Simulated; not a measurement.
# YbAg: equation of state, part 2 of 2

How stiff is YbAg, and at what volume does the pressure vanish? The cell is scaled evenly, atoms carried along, and solved with LAPW, PAW and all-electron datasets made for the crystal.

DFT PBE; a database cell (COD). «Crystal datasets» are all-electron PAW datasets made for this crystal. Earlier steps stand in the parts before.

### 7 Volume × 1.02, LAPW

The input, input.yaml:

```yaml
crystal:
  lattice:
    - [3.7030629617, 0.0, 0.0]
    - [0.0, 3.7030629617, 0.0]
    - [0.0, 0.0, 3.7030629617]
  atoms:
    - { symbol: Yb, position: [0.5, 0.5, 0.5] }
    - { symbol: Ag, position: [0.0, 0.0, 0.0] }
kpoints:
  mp_grid: { grid: [11, 11, 11] }
scf:
  occupations: { method: fermi_dirac, width: 0.05 }
hamiltonian:
  xc: pbe
  pseudopotentials: { kind: all_electron, lapw: { basis_error: 0.00025 } }
output:
  forces: true
  stress: true
  eigenvalues: true
```

The program printed (excerpt; [...] marks lines left out):

```text
LAPW: plane waves up to 8.206 Å⁻¹, error target 2.5e-4 eV per atom; small_component_spin mean_spin; Ag in spheres of 1.493 Å, 19 of its electrons in bands, Dirac shells []; Yb in spheres of 1.714 Å, 34 of its electrons in bands, Dirac shells []
[...]
Pseudopotentials: kind: all_electron
Pseudopotential: Yb, LAPW, valence charge 34, Koelling and Harmon's equation, gaussian nucleus
Pseudopotential: Ag, LAPW, valence charge 19, Koelling and Harmon's equation, gaussian nucleus
Functional definition: PBE
[...]
Crystal: 2 atoms, lattice volume = 50.779 Å³
Basis set: ecut = 256.58657093204647 eV, 461 PW (Γ), exchange–correlation at level 2
Bands: 32, of which v1, the nominal top of the filled ones, is band 27 counted from 1 (26 counted from 0)
Symmetry: 48 space group operations
Space group: Pm-3m (ITA 221), of the structure as read, at distance tolerance 3.7e-5 Å
k-points: 56 of 1331
[...]
SCF iter   1: F=—  HF=-527202.780152 eV  |F-HF|=—  |Δ(HF+E_count)|=         —  Δρ=5.58e-2  dr2=2.97e0  ethr=5.59e-3  ⟨swp⟩=2.0  Hψ=11651  notcnv=0
[...]
the basis was enlarged: its passes take 1.1 MiB over the memory plan, 1 of 1 planned eigensolver slots
[...]
SCF iter  19: F=-527200.117614 eV  HF=-527200.117614 eV  |F-HF|=7.80e-9  |Δ(HF+E_count)|=   1.12e-8  Δρ=6.63e-7  dr2=5.17e-10  ethr=2.25e-11  ⟨swp⟩=2.0  Hψ=5409  notcnv=0
[...]
SCF converged after 19 iterations
Free energy (F): -527200.117614 eV
[...]
E sigma→0 (E₀):  -527200.103530 eV
Entropy (-TS):   -0.028166 eV (-14.083 meV/atom)
Fermi energy:    14.681662 eV
[...]
--- Forces (eV/Å), atoms counted from 1 ---
  atom   1  Yb     0.00000000    -0.00000000     0.00000000
  atom   2  Ag     0.00000000     0.00000000     0.00000000
[...]
--- Stress (GPa, compression-positive) ---
       -1.206521       0.000000       0.000000
        0.000000      -1.206521       0.000000
        0.000000       0.000000      -1.206521
  P = ⅓ Tr σ = -1.2065 GPa (-12.065 kbar)
--- Band table (eV; the first three rows and the last of 56) ---
[...]
```

Run time: 27 s. Hardware: 1 thread, shared host.

Result: pressure -1.21 GPa; no gap.

### 8 Volume × 1.02, PAW

input.yaml, as its differences from that of step 7:

```diff
@@ -14,3 +14,3 @@
   xc: pbe
-  pseudopotentials: { kind: all_electron, lapw: { basis_error: 0.00025 } }
+  pseudopotentials: { kind: paw }
 output:
@@ -19 +19,2 @@
   eigenvalues: true
+  efg: { contact_densities: true }
```

The program printed (excerpt; [...] marks lines left out):

```text
Ag, Yb: output.efg is read without spin–orbit coupling, which moves field gradients at and beside such atoms by some per cent and up to a factor of two; PAW files take it under magnetization.noncollinear and magnetization.spin_orbit
[...]
Pseudopotentials: kind: paw
Pseudopotential: Yb, paw, valence charge 24, recommended cutoff 420 eV (normal)
Pseudopotential: Ag, paw, valence charge 19, recommended cutoff 420 eV (normal)
Functional definition: PBE
[...]
Crystal: 2 atoms, lattice volume = 50.779 Å³
Basis set: ecut = 420 eV, 1021 PW (Γ), exchange–correlation on 50×50×50 points (8 copies of the dense FFT grid, shifted against one another)
Bands: 26, of which v1, the nominal top of the filled ones, is band 22 counted from 1 (21 counted from 0)
Symmetry: 48 space group operations
Space group: Pm-3m (ITA 221), of the structure as read, at distance tolerance 3.7e-5 Å
k-points: 56 of 1331
[...]
Free energy (F): -21386.239055 eV
[...]
E sigma→0 (E₀):  -21386.224933 eV
Entropy (-TS):   -0.028243 eV (-14.122 meV/atom)
Fermi energy:    13.347865 eV
[...]
--- Forces (eV/Å), atoms counted from 1 ---
  atom   1  Yb     0.00000000    -0.00000000    -0.00000000
  atom   2  Ag    -0.00000000     0.00000000    -0.00000000
[...]
--- Stress (GPa, compression-positive) ---
       -1.215154      -0.000000       0.000000
       -0.000000      -1.215154       0.000000
        0.000000       0.000000      -1.215154
  P = ⅓ Tr σ = -1.2152 GPa (-12.152 kbar)
--- PAW observables at the nuclei: V_zz in 10²¹ V/m², potentials from the cell's mean, atoms counted from 1 ---
  atom   1  Yb V_zz =    +0.000000   η = 0.0000   by run symmetry: forbidden
            electrostatic potential = -13561.758186 V   contact ρ = 6428997.621850 e/Å³
  atom   2  Ag V_zz =    +0.000000   η = 0.0000   by run symmetry: forbidden
            electrostatic potential = -7478.649616 V   contact ρ = 948461.794654 e/Å³
--- Band table (eV; the first three rows and the last of 56) ---
[... band rows left out ...]
[...]
```

Run time: 5.4 s. Hardware: 1 thread, shared host.

Result: pressure -1.22 GPa; no gap.

### 9 Volume × 1.04, LAPW

The input, input.yaml:

```yaml
crystal:
  lattice:
    - [3.7271094988, 0.0, 0.0]
    - [0.0, 3.7271094988, 0.0]
    - [0.0, 0.0, 3.7271094988]
  atoms:
    - { symbol: Yb, position: [0.5, 0.5, 0.5] }
    - { symbol: Ag, position: [0.0, 0.0, 0.0] }
kpoints:
  mp_grid: { grid: [11, 11, 11] }
scf:
  occupations: { method: fermi_dirac, width: 0.05 }
hamiltonian:
  xc: pbe
  pseudopotentials: { kind: all_electron, lapw: { basis_error: 0.00025 } }
output:
  forces: true
  stress: true
  eigenvalues: true
```

The program printed (excerpt; [...] marks lines left out):

```text
LAPW: plane waves up to 8.149 Å⁻¹, error target 2.5e-4 eV per atom; small_component_spin mean_spin; Ag in spheres of 1.502 Å, 19 of its electrons in bands, Dirac shells []; Yb in spheres of 1.725 Å, 34 of its electrons in bands, Dirac shells []
[...]
Pseudopotentials: kind: all_electron
Pseudopotential: Yb, LAPW, valence charge 34, Koelling and Harmon's equation, gaussian nucleus
Pseudopotential: Ag, LAPW, valence charge 19, Koelling and Harmon's equation, gaussian nucleus
Functional definition: PBE
[...]
Crystal: 2 atoms, lattice volume = 51.775 Å³
Basis set: ecut = 252.97848489521883 eV, 461 PW (Γ), exchange–correlation at level 2
Bands: 32, of which v1, the nominal top of the filled ones, is band 27 counted from 1 (26 counted from 0)
Symmetry: 48 space group operations
Space group: Pm-3m (ITA 221), of the structure as read, at distance tolerance 3.7e-5 Å
k-points: 56 of 1331
[...]
SCF iter   1: F=—  HF=-527202.710350 eV  |F-HF|=—  |Δ(HF+E_count)|=         —  Δρ=5.43e-2  dr2=2.94e0  ethr=5.54e-3  ⟨swp⟩=2.0  Hψ=11652  notcnv=0
[...]
the basis was enlarged: its passes take 1.1 MiB over the memory plan, 1 of 1 planned eigensolver slots
[...]
SCF iter  18: F=-527200.107811 eV  HF=-527200.107811 eV  |F-HF|=3.61e-9  |Δ(HF+E_count)|=   4.06e-8  Δρ=1.42e-6  dr2=1.36e-9  ethr=9.26e-11  ⟨swp⟩=2.0  Hψ=5424  notcnv=0
[...]
SCF converged after 18 iterations
Free energy (F): -527200.107811 eV
[...]
E sigma→0 (E₀):  -527200.093570 eV
Entropy (-TS):   -0.028483 eV (-14.241 meV/atom)
Fermi energy:    14.346814 eV
[...]
--- Forces (eV/Å), atoms counted from 1 ---
  atom   1  Yb    -0.00000000     0.00000000     0.00000000
  atom   2  Ag     0.00000000     0.00000000     0.00000000
[...]
--- Stress (GPa, compression-positive) ---
       -1.933471      -0.000000       0.000000
       -0.000000      -1.933471       0.000000
        0.000000       0.000000      -1.933471
  P = ⅓ Tr σ = -1.9335 GPa (-19.335 kbar)
--- Band table (eV; the first three rows and the last of 56) ---
[...]
```

Run time: 27 s. Hardware: 1 thread, shared host.

Read from it: pressure -1.93 GPa; no gap.

### 10 Volume × 1.04, PAW

input.yaml, as its differences from that of step 9:

```diff
@@ -14,3 +14,3 @@
   xc: pbe
-  pseudopotentials: { kind: all_electron, lapw: { basis_error: 0.00025 } }
+  pseudopotentials: { kind: paw }
 output:
@@ -19 +19,2 @@
   eigenvalues: true
+  efg: { contact_densities: true }
```

The program printed (excerpt; [...] marks lines left out):

```text
Ag, Yb: output.efg is read without spin–orbit coupling, which moves field gradients at and beside such atoms by some per cent and up to a factor of two; PAW files take it under magnetization.noncollinear and magnetization.spin_orbit
[...]
Pseudopotentials: kind: paw
Pseudopotential: Yb, paw, valence charge 24, recommended cutoff 420 eV (normal)
Pseudopotential: Ag, paw, valence charge 19, recommended cutoff 420 eV (normal)
Functional definition: PBE
[...]
Crystal: 2 atoms, lattice volume = 51.775 Å³
Basis set: ecut = 420 eV, 1021 PW (Γ), exchange–correlation on 50×50×50 points (8 copies of the dense FFT grid, shifted against one another)
Bands: 26, of which v1, the nominal top of the filled ones, is band 22 counted from 1 (21 counted from 0)
Symmetry: 48 space group operations
Space group: Pm-3m (ITA 221), of the structure as read, at distance tolerance 3.7e-5 Å
k-points: 56 of 1331
[...]
Free energy (F): -21386.229204 eV
[...]
E sigma→0 (E₀):  -21386.214923 eV
Entropy (-TS):   -0.028562 eV (-14.281 meV/atom)
Fermi energy:    13.038357 eV
[...]
--- Forces (eV/Å), atoms counted from 1 ---
  atom   1  Yb     0.00000000     0.00000000     0.00000000
  atom   2  Ag    -0.00000000     0.00000000     0.00000000
[...]
--- Stress (GPa, compression-positive) ---
       -1.942394       0.000000       0.000000
        0.000000      -1.942394       0.000000
        0.000000       0.000000      -1.942394
  P = ⅓ Tr σ = -1.9424 GPa (-19.424 kbar)
--- PAW observables at the nuclei: V_zz in 10²¹ V/m², potentials from the cell's mean, atoms counted from 1 ---
  atom   1  Yb V_zz =    -0.000000   η = 0.0000   by run symmetry: forbidden
            electrostatic potential = -13561.427445 V   contact ρ = 6428993.835137 e/Å³
  atom   2  Ag V_zz =    +0.000000   η = 0.0000   by run symmetry: forbidden
            electrostatic potential = -7478.349682 V   contact ρ = 948460.160459 e/Å³
--- Band table (eV; the first three rows and the last of 56) ---
[... band rows left out ...]
[...]
```

Run time: 4.8 s. Hardware: 1 thread, shared host.

In short: pressure -1.94 GPa; no gap.

### 11 Volume × 1.04, crystal datasets

input.yaml, as its differences from that of step 10:

```diff
@@ -14,3 +14,3 @@
   xc: pbe
-  pseudopotentials: { kind: paw }
+  pseudopotentials: { kind: all_electron, datasets: crystal }
 output:
```

The program printed (excerpt; [...] marks lines left out):

```text
[...]
Ag, Yb: output.efg is read without spin–orbit coupling, which moves field gradients at and beside such atoms by some per cent and up to a factor of two; PAW files take it under magnetization.noncollinear and magnetization.spin_orbit
[...]
Pseudopotentials: kind: all_electron
Pseudopotential: Yb, paw, valence charge 24, recommended cutoff 280 eV (normal), Koelling and Harmon's equation, gaussian nucleus
Pseudopotential: Ag, paw, valence charge 11, recommended cutoff 280 eV (normal), Koelling and Harmon's equation, gaussian nucleus
Functional definition: PBE
[...]
Crystal: 2 atoms, lattice volume = 51.775 Å³
Basis set: ecut = 280 eV, 515 PW (Γ), exchange–correlation on 48×48×48 points (8 copies of the dense FFT grid, shifted against one another)
Bands: 22, of which v1, the nominal top of the filled ones, is band 18 counted from 1 (17 counted from 0)
[...]
  atom   1  Yb     0.00000000    -0.00000000     0.00000000
  atom   2  Ag     0.00000000     0.00000000     0.00000000
[...]
--- Stress (GPa, compression-positive) ---
       -1.934503       0.000000       0.000000
        0.000000      -1.934503       0.000000
        0.000000       0.000000      -1.934503
  P = ⅓ Tr σ = -1.9345 GPa (-19.345 kbar)
--- PAW observables at the nuclei: V_zz in 10²¹ V/m², potentials from the cell's mean, atoms counted from 1 ---
  atom   1  Yb V_zz =    -0.000000   η = 0.0000   by run symmetry: forbidden
            electrostatic potential = -13561.408578 V   contact ρ = 6426324.323851 e/Å³
  atom   2  Ag V_zz =    -0.000000   η = 0.0000   by run symmetry: forbidden
            electrostatic potential = -7478.389187 V   contact ρ = 948462.594739 e/Å³
--- Band table (eV; the first three rows and the last of 56) ---
  k-point 0: bands = ["-37.1607", "-9.4510", "-9.4510", "-9.4510", "8.2701", "9.3306", "9.3306", "9.9420", "9.9420", "9.9420", "14.0251", "14.0251", "14.0251", "14.0282", "14.0282", "14.0282", "14.0590", "16.1602", "16.1602", "20.1144"]
[...]
```

Wall time 11 s (1 thread, shared host).

Result: pressure -1.93 GPa; no gap.

### 12 The equation of state

The rows at scale 1 come from earlier runs of the unscaled cell with the same settings.

| method | volume (Å³/atom) | F above the lowest (meV/atom) | pressure (GPa) |
| --- | --- | --- | --- |
| LAPW | 23.896 | 3.5 | 1.58 |
| LAPW | 24.394 | 0.2 | 0.54 |
| LAPW | 24.892 | 0.0 | -0.38 |
| LAPW | 25.389 | 2.5 | -1.21 |
| LAPW | 25.887 | 7.4 | -1.93 |
| PAW | 23.896 | 3.4 | 1.57 |
| PAW | 24.394 | 0.2 | 0.53 |
| PAW | 24.892 | 0.0 | -0.39 |
| PAW | 25.389 | 2.5 | -1.22 |
| PAW | 25.887 | 7.4 | -1.94 |
| crystal datasets | 23.896 | – | 1.58 |
| crystal datasets | 24.892 | – | -0.39 |
| crystal datasets | 25.887 | – | -1.93 |

### 13 Results

This closing draws on all 2 parts.

| quantity | value |
| --- | --- |
| equilibrium volume (LAPW) | 24.677 Å³/atom |
| bulk modulus (LAPW) | 45 GPa |
| its pressure derivative (LAPW) | 4.9 |
| equilibrium volume (PAW) | 24.673 Å³/atom |
| bulk modulus (PAW) | 46 GPa |
| its pressure derivative (PAW) | 4.9 |

By LAPW, the pressure vanishes at 24.68 Å³/atom (-0.9 % from the starting cell) and the bulk modulus there is 45 GPa (Birch-Murnaghan, third order). PAW's volume lies -0.02 % and its modulus less than 0.1 % from LAPW's. No thermal or zero-point expansion is included. Spin-orbit coupling is left out, though the cell holds Yb; in elements this heavy it can shift bands and gaps by tenths of an eV.
